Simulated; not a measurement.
# CH5GeNO: a spread of methods and bases

Aim: run CH5GeNO under a spread of inputs, and see what each costs and gives.

The runs use an electronic-structure code, Gaussian basis; the settings change from run to run.

## Step 1: The geometry

The structure was relaxed beforehand with PBE0-D4 in a triple-zeta def2 set.

SMILES `C[O][Ge][NH2]`, 9 atoms, charge 0, spin multiplicity 1.

Atoms are counted from 1 here; the program's logs count them from 0.

Bond lengths: C1–O2 1.404 Å, C1–H5 1.099 Å, C1–H6 1.095 Å, C1–H7 1.095 Å, O2–Ge3 1.798 Å, Ge3–N4 1.812 Å, N4–H8 1.006 Å, N4–H9 1.009 Å. Angles: O2–C1–H5 112.9°, O2–C1–H6 110.0°, O2–C1–H7 110.0°, H5–C1–H6 107.9°, H5–C1–H7 107.9°, H6–C1–H7 108.1°, C1–O2–Ge3 120.8°, O2–Ge3–N4 93.4°, Ge3–N4–H8 123.7°, Ge3–N4–H9 122.6°, H8–N4–H9 113.7°.

Coordinates:

```
C     0.38704    1.14566   -1.24840
O     0.02658    0.44457   -0.08717
Ge    0.05900   -1.35268   -0.04793
N    -0.50042   -1.43342    1.67401
H     0.67702    0.48236   -2.07549
H    -0.45188    1.76133   -1.58968
H     1.23235    1.80921   -1.03763
H    -0.64202   -2.29445    2.17476
H    -0.69917   -0.60888    2.22042
```

## Step 2: B97M-V/def2-mTZVPP

This run has charge +1, multiplicity 2, restricted open-shell orbitals.

in.yaml

```yaml
crystal:
  periodic: [false, false, false]
  atoms:
    - {symbol: C, position_ang: [0.387044, 1.145658, -1.248396]}
    - {symbol: O, position_ang: [0.026578, 0.444569, -0.087166]}
    - {symbol: Ge, position_ang: [0.058996, -1.352683, -0.047933]}
    - {symbol: N, position_ang: [-0.500421, -1.433423, 1.674013]}
    - {symbol: H, position_ang: [0.677016, 0.482365, -2.075491]}
    - {symbol: H, position_ang: [-0.451879, 1.761325, -1.589679]}
    - {symbol: H, position_ang: [1.232354, 1.809214, -1.037631]}
    - {symbol: H, position_ang: [-0.642021, -2.294445, 2.174760]}
    - {symbol: H, position_ang: [-0.699167, -0.608880, 2.220422]}
basis:
  gaussian: {orbitals: def2-mTZVPP}
total_charge: 1
magnetization: {spin_polarized: false, initial_magnetization: 1}
hamiltonian: {xc: {name: B97M-V}}
```

Launch:

```console
$ dft run in.yaml --threads 4 --pin off --events-out ev --progress --plain --max-ram 10444MiB
```

What it wrote, cut to the lines that bear on the results:

```text
Functional definition: B97M-V
  name "B97M-V"
  cite "Mardirossian & Head-Gordon, J. Chem. Phys. 142, 074111 (2015) doi:10.1063/1.4907719"
  cite "Becke, J. Chem. Phys. 107, 8554 (1997) doi:10.1063/1.475007"
  cite "Vydrov & Van Voorhis, J. Chem. Phys. 133, 244103 (2010) doi:10.1063/1.3521275"
  # Of w^i u^j: cxij and so on, Table III.
[...]
  gx(w, u) = cx00 + cx01*u + cx02*u^2 + (cx10 + cx11*u)*w
  gss(w, u) = css00 + css02*u^2 + css10*w + (css32*w^3 + css42*w^4)*u^2
  gos(w, u) = cos00 + cos01*u + cos03*u^3 + cos10*w + cos32*w^3*u^2
[...]
      + integral(e_c_pw_mod_opposite_spin*gos(b97_w_opposite, b97_u_opposite)) + vv10(b, c)
1122 factors; their error is unknown
[...]
mean field -61155.60125183 eV, -2247.4268932493 hartree, gradient 2.0e-6 eV, S^2 0.750000; 7 other end points of the search recorded, 0 dependent functions left out
reference -61155.60129697 eV, -2247.4268949082 hartree; 29, 28 occupied and 99, 100 virtual orbitals, 1122 factors
Total energy: -61155.60129697 eV, -2247.4268949082 hartree
```

Wall time 24 s (4 threads of Intel Xeon Platinum 8488C, shared host); peak memory 0.49 GiB.

## Step 3: wB97M-V/pcseg-2

This run has high accuracy.

Changes to in.yaml since step 2:

```diff
@@ -13,5 +13,5 @@
 basis:
-  gaussian: {orbitals: def2-mTZVPP}
-total_charge: 1
-magnetization: {spin_polarized: false, initial_magnetization: 1}
-hamiltonian: {xc: {name: B97M-V}}
+  gaussian: {orbitals: pcseg-2}
+hamiltonian: {xc: {name: wB97M-V}}
+accuracy: high
+output: {forces: true}
```

Launched as before.

What it wrote, cut to the lines that bear on the results:

```text
Functional definition: wB97M-V
  name "wB97M-V"
  cite "Mardirossian & Head-Gordon, J. Chem. Phys. 144, 214110 (2016) doi:10.1063/1.4952647"
  cite "Becke, J. Chem. Phys. 107, 8554 (1997) doi:10.1063/1.475007"
  cite "Vydrov & Van Voorhis, J. Chem. Phys. 133, 244103 (2010) doi:10.1063/1.3521275"
  # Of w^i u^j: cxij and so on, Table III.
[...]
  gx(w, u) = 1 - cx + cx01*u + cx10*w
  gss(w, u) = css00 + css04*u^4 + css10*w + css20*w^2 + css43*w^4*u^3
  gos(w, u) = cos00 + cos10*w + (cos20 + cos21*u)*w^2 + (cos60 + cos61*u)*w^6
[...]
      + integral(e_c_pw_mod_opposite_spin*gos(b97_w_opposite, b97_u_opposite)) + vv10(b, c)
3649 factors; integrals over basis functions are off by at most 1.3e-8 eV
456 factors; integrals over basis functions are off by at most 2.7e-9 eV
[...]
Total energy: -61172.39948658 eV, -2248.0442169901 hartree
Atom 0 at     0.387044     1.145658    -1.248396 Å, force     0.089960     0.237993    -0.294933 eV/Å
Atom 1 at     0.026578     0.444569    -0.087166 Å, force    -0.065638    -0.153860     0.213164 eV/Å
Atom 2 at     0.058996    -1.352683    -0.047933 Å, force    -0.000620    -0.000362     0.002504 eV/Å
Atom 3 at    -0.500421    -1.433423     1.674013 Å, force    -0.011646     0.007273     0.035241 eV/Å
Atom 4 at     0.677016     0.482365    -2.075491 Å, force    -0.031571     0.063281     0.090468 eV/Å
Atom 5 at    -0.451879     1.761325    -1.589679 Å, force     0.105804    -0.074574     0.033867 eV/Å
Atom 6 at     1.232354     1.809214    -1.037631 Å, force    -0.101274    -0.080865    -0.034041 eV/Å
Atom 7 at    -0.642021    -2.294445     2.174760 Å, force     0.004030     0.051215    -0.015961 eV/Å
Atom 8 at    -0.699167    -0.608880     2.220422 Å, force     0.010956    -0.050102    -0.030309 eV/Å
Dipole moment:    -0.010311    -0.116656     0.040413 e Å
```

Wall time 36 s (4 threads of Intel Xeon Platinum 8488C, shared host); peak memory 1.6 GiB.

Largest force 0.390 eV/Å, dipole 0.60 D.

## Step 4: B97M-V/x2c-TZVPPall

Set apart from the defaults: a point charge of 0.50 e beside it, high accuracy.

Changes to in.yaml since step 3:

```diff
@@ -13,4 +13,4 @@
 basis:
-  gaussian: {orbitals: pcseg-2}
-hamiltonian: {xc: {name: wB97M-V}}
+  gaussian: {orbitals: x2c-TZVPPall, point_charges: [{charge: 0.50, position_ang: [4.730, -0.962, -0.438]}]}
+hamiltonian: {xc: {name: B97M-V}}
 accuracy: high
```

The command is unchanged.

What it wrote, cut to the lines that bear on the results:

```text
Functional definition: B97M-V
  name "B97M-V"
  cite "Mardirossian & Head-Gordon, J. Chem. Phys. 142, 074111 (2015) doi:10.1063/1.4907719"
  cite "Becke, J. Chem. Phys. 107, 8554 (1997) doi:10.1063/1.475007"
  cite "Vydrov & Van Voorhis, J. Chem. Phys. 133, 244103 (2010) doi:10.1063/1.3521275"
  # Of w^i u^j: cxij and so on, Table III.
[...]
  gx(w, u) = cx00 + cx01*u + cx02*u^2 + (cx10 + cx11*u)*w
  gss(w, u) = css00 + css02*u^2 + css10*w + (css32*w^3 + css42*w^4)*u^2
  gos(w, u) = cos00 + cos01*u + cos03*u^3 + cos10*w + cos32*w^3*u^2
[...]
      + integral(e_c_pw_mod_opposite_spin*gos(b97_w_opposite, b97_u_opposite)) + vv10(b, c)
3702 factors; integrals over basis functions are off by at most 2.7e-8 eV
[...]
mean field -61758.50095934 eV, -2269.5830488404 hartree, gradient 2.1e-8 eV, S^2 0.000000; 0 other end points of the search recorded, 0 dependent functions left out
[...]
Total energy: -61758.50096521 eV, -2269.5830490559 hartree
Relativity: scalar
Atom 0 at     0.387044     1.145658    -1.248396 Å, force    -0.018518     0.113142    -0.150130 eV/Å
Atom 1 at     0.026578     0.444569    -0.087166 Å, force     0.044176     0.044349     0.061745 eV/Å
Atom 2 at     0.058996    -1.352683    -0.047933 Å, force    -0.041253    -0.070369     0.070032 eV/Å
Atom 3 at    -0.500421    -1.433423     1.674013 Å, force     0.073473     0.016092     0.047570 eV/Å
Atom 4 at     0.677016     0.482365    -2.075491 Å, force    -0.060226     0.105897     0.109012 eV/Å
Atom 5 at    -0.451879     1.761325    -1.589679 Å, force     0.220130    -0.133787     0.060222 eV/Å
Atom 6 at     1.232354     1.809214    -1.037631 Å, force    -0.166167    -0.084547    -0.045129 eV/Å
Atom 7 at    -0.642021    -2.294445     2.174760 Å, force    -0.014839     0.216712    -0.066730 eV/Å
Atom 8 at    -0.699167    -0.608880     2.220422 Å, force    -0.020450    -0.207948    -0.087141 eV/Å
Dipole moment:    -0.156237    -0.104904     0.102074 e Å
```

It took 25 s on 4 threads of Intel Xeon Platinum 8488C, shared host; peak memory 1.3 GiB.

Largest force 0.265 eV/Å, dipole 1.03 D.

## Step 5: RPBE/cc-pVDZ

This run has charge +1, multiplicity 2, high accuracy.

Changes to in.yaml since step 4:

```diff
@@ -13,5 +13,6 @@
 basis:
-  gaussian: {orbitals: x2c-TZVPPall, point_charges: [{charge: 0.50, position_ang: [4.730, -0.962, -0.438]}]}
-hamiltonian: {xc: {name: B97M-V}}
+  gaussian: {orbitals: cc-pVDZ}
+total_charge: 1
+magnetization: {spin_polarized: true, initial_magnetization: 1}
+hamiltonian: {xc: {name: RPBE}}
 accuracy: high
-output: {forces: true}
```

Same command.

What it wrote:

```text
Functional definition: RPBE
  name "RPBE"
  cite "Hammer, Hansen & Nørskov, Phys. Rev. B 59, 7413 (1999) doi:10.1103/PhysRevB.59.7413"
  cite "Perdew, Burke & Ernzerhof, Phys. Rev. Lett. 77, 3865 (1996) doi:10.1103/PhysRevLett.77.3865"
  parameter kappa = 0.804
  parameter beta = 0.06672455060314922
  exchange = rpbe_x(kappa = kappa, mu = beta*pi^2/3)
  correlation = pbe_c(beta = beta)
2187 factors; integrals over basis functions are off by at most 1.1e-8 eV
mean field evaluation 1: about -61133.0232 eV, gradient 8.0e1 eV
mean field evaluation 2: about -60946.3039 eV, gradient 1.8e2 eV
mean field evaluation 4: about -61142.8507 eV, gradient 6.6e1 eV
mean field evaluation 8: about -61161.9173 eV, gradient 6.3e0 eV
mean field evaluation 16: about -61162.2414 eV, gradient 1.3e-1 eV
mean field evaluation 32: about -61162.1677 eV, gradient 3.4e0 eV
mean field -61162.24155597 eV, -2247.6709199257 hartree, gradient 2.1e-8 eV, S^2 0.755535; 5 other end points of the search recorded, 0 dependent functions left out
reference -61162.24155924 eV, -2247.6709200456 hartree; 29, 28 occupied and 65, 66 virtual orbitals, 2187 factors
Total energy: -61162.24155924 eV, -2247.6709200456 hartree
```

It took 7 s on 4 threads of Intel Xeon Platinum 8488C, shared host; peak memory 0.36 GiB.

⟨S²⟩ 0.756.

## Step 6: SPW92/cc-pVTZ-DK

This run has unrestricted orbitals, high accuracy.

Changes to in.yaml since step 5:

```diff
@@ -13,6 +13,5 @@
 basis:
-  gaussian: {orbitals: cc-pVDZ}
-total_charge: 1
-magnetization: {spin_polarized: true, initial_magnetization: 1}
-hamiltonian: {xc: {name: RPBE}}
+  gaussian: {orbitals: cc-pVTZ-DK}
+magnetization: {spin_polarized: true, initial_magnetization: 0}
+hamiltonian: {xc: {name: SPW92}}
 accuracy: high
```

Launched as before.

What it wrote:

```text
Functional definition: SPW92
  name "SPW92"
  cite "Dirac, Proc. Camb. Phil. Soc. 26, 376 (1930) doi:10.1017/S0305004100016108"
  cite "Slater, Phys. Rev. 81, 385 (1951) doi:10.1103/PhysRev.81.385"
  cite "Perdew & Wang, Phys. Rev. B 45, 13244 (1992) doi:10.1103/PhysRevB.45.13244"
  exchange = slater_x
  correlation = pw_c
3591 factors; integrals over basis functions are off by at most 2.1e-8 eV
mean field evaluation 1: about -61627.2792 eV, gradient 7.0e1 eV
mean field evaluation 2: about -61530.6824 eV, gradient 1.5e2 eV
mean field evaluation 4: about -61644.4545 eV, gradient 2.0e1 eV
mean field evaluation 8: about -61645.7898 eV, gradient 5.6e-1 eV
mean field evaluation 16: about -61645.7920 eV, gradient 6.6e-5 eV
mean field -61645.79197633 eV, -2265.4410701115 hartree, gradient 4.3e-9 eV, S^2 0.000000; 0 other end points of the search recorded, 0 dependent functions left out
reference -61645.79197999 eV, -2265.4410702462 hartree; 29, 29 occupied and 174, 174 virtual orbitals, 3591 factors
Total energy: -61645.79197999 eV, -2265.4410702462 hartree
Relativity: scalar
```

Wall time 6.5 s (4 threads of Intel Xeon Platinum 8488C, shared host); peak memory 1 GiB.

⟨S²⟩ 0.000.

## Step 7: B3LYP/cc-pVTZ-DK

Set apart from the defaults: D3(BJ) dispersion, the search for lower states set to light.

Changes to in.yaml since step 6:

```diff
@@ -14,4 +14,4 @@
   gaussian: {orbitals: cc-pVTZ-DK}
-magnetization: {spin_polarized: true, initial_magnetization: 0}
-hamiltonian: {xc: {name: SPW92}}
-accuracy: high
+hamiltonian: {xc: {name: B3LYP}, dispersion: d3bj}
+scf: {lower_state_search: light}
+output: {forces: true}
```

Same command.

What it wrote, cut to the lines that bear on the results:

```text
Functional definition: B3LYP
  name "B3LYP"
  cite "Stephens, Devlin, Chabalowski & Frisch, J. Phys. Chem. 98, 11623 (1994) doi:10.1021/j100096a001"
  cite "Becke, Phys. Rev. A 38, 3098 (1988) doi:10.1103/PhysRevA.38.3098"
  cite "Lee, Yang & Parr, Phys. Rev. B 37, 785 (1988) doi:10.1103/PhysRevB.37.785"
  cite "Vosko, Wilk & Nusair, Can. J. Phys. 58, 1200 (1980) doi:10.1139/p80-159"
[...]
1228 factors; their error is unknown
[...]
mean field -61774.21735732 eV, -2270.1606158130 hartree, gradient 3.4e-5 eV, S^2 0.000000; 0 other end points of the search recorded, 0 dependent functions left out
[...]
reference -61774.21760276 eV, -2270.1606248328 hartree; 29, 29 occupied and 174, 174 virtual orbitals, 1228 factors
Total energy: -61774.49981529 eV, -2270.1709959522 hartree
Relativity: scalar
Atom 0 at     0.387044     1.145658    -1.248396 Å, force     0.084972     0.223957    -0.278125 eV/Å
Atom 1 at     0.026578     0.444569    -0.087166 Å, force    -0.074015     0.112027     0.218433 eV/Å
Atom 2 at     0.058996    -1.352683    -0.047933 Å, force     0.069594    -0.304026    -0.189393 eV/Å
Atom 3 at    -0.500421    -1.433423     1.674013 Å, force    -0.059767    -0.009480     0.184081 eV/Å
Atom 4 at     0.677016     0.482365    -2.075491 Å, force    -0.012099     0.044799     0.032549 eV/Å
Atom 5 at    -0.451879     1.761325    -1.589679 Å, force     0.051076    -0.027314     0.004471 eV/Å
Atom 6 at     1.232354     1.809214    -1.037631 Å, force    -0.042315    -0.030397    -0.026071 eV/Å
Atom 7 at    -0.642021    -2.294445     2.174760 Å, force    -0.007983    -0.013035     0.025868 eV/Å
Atom 8 at    -0.699167    -0.608880     2.220422 Å, force    -0.009463     0.003469     0.028187 eV/Å
Dipole moment:    -0.019390    -0.113103     0.067983 e Å
```

Run time: 2.5 s. Hardware: 4 threads of Intel Xeon Platinum 8488C, shared host; peak memory 0.51 GiB.

Largest force 0.367 eV/Å, dipole 0.64 D.

[end of part 1 of 2]
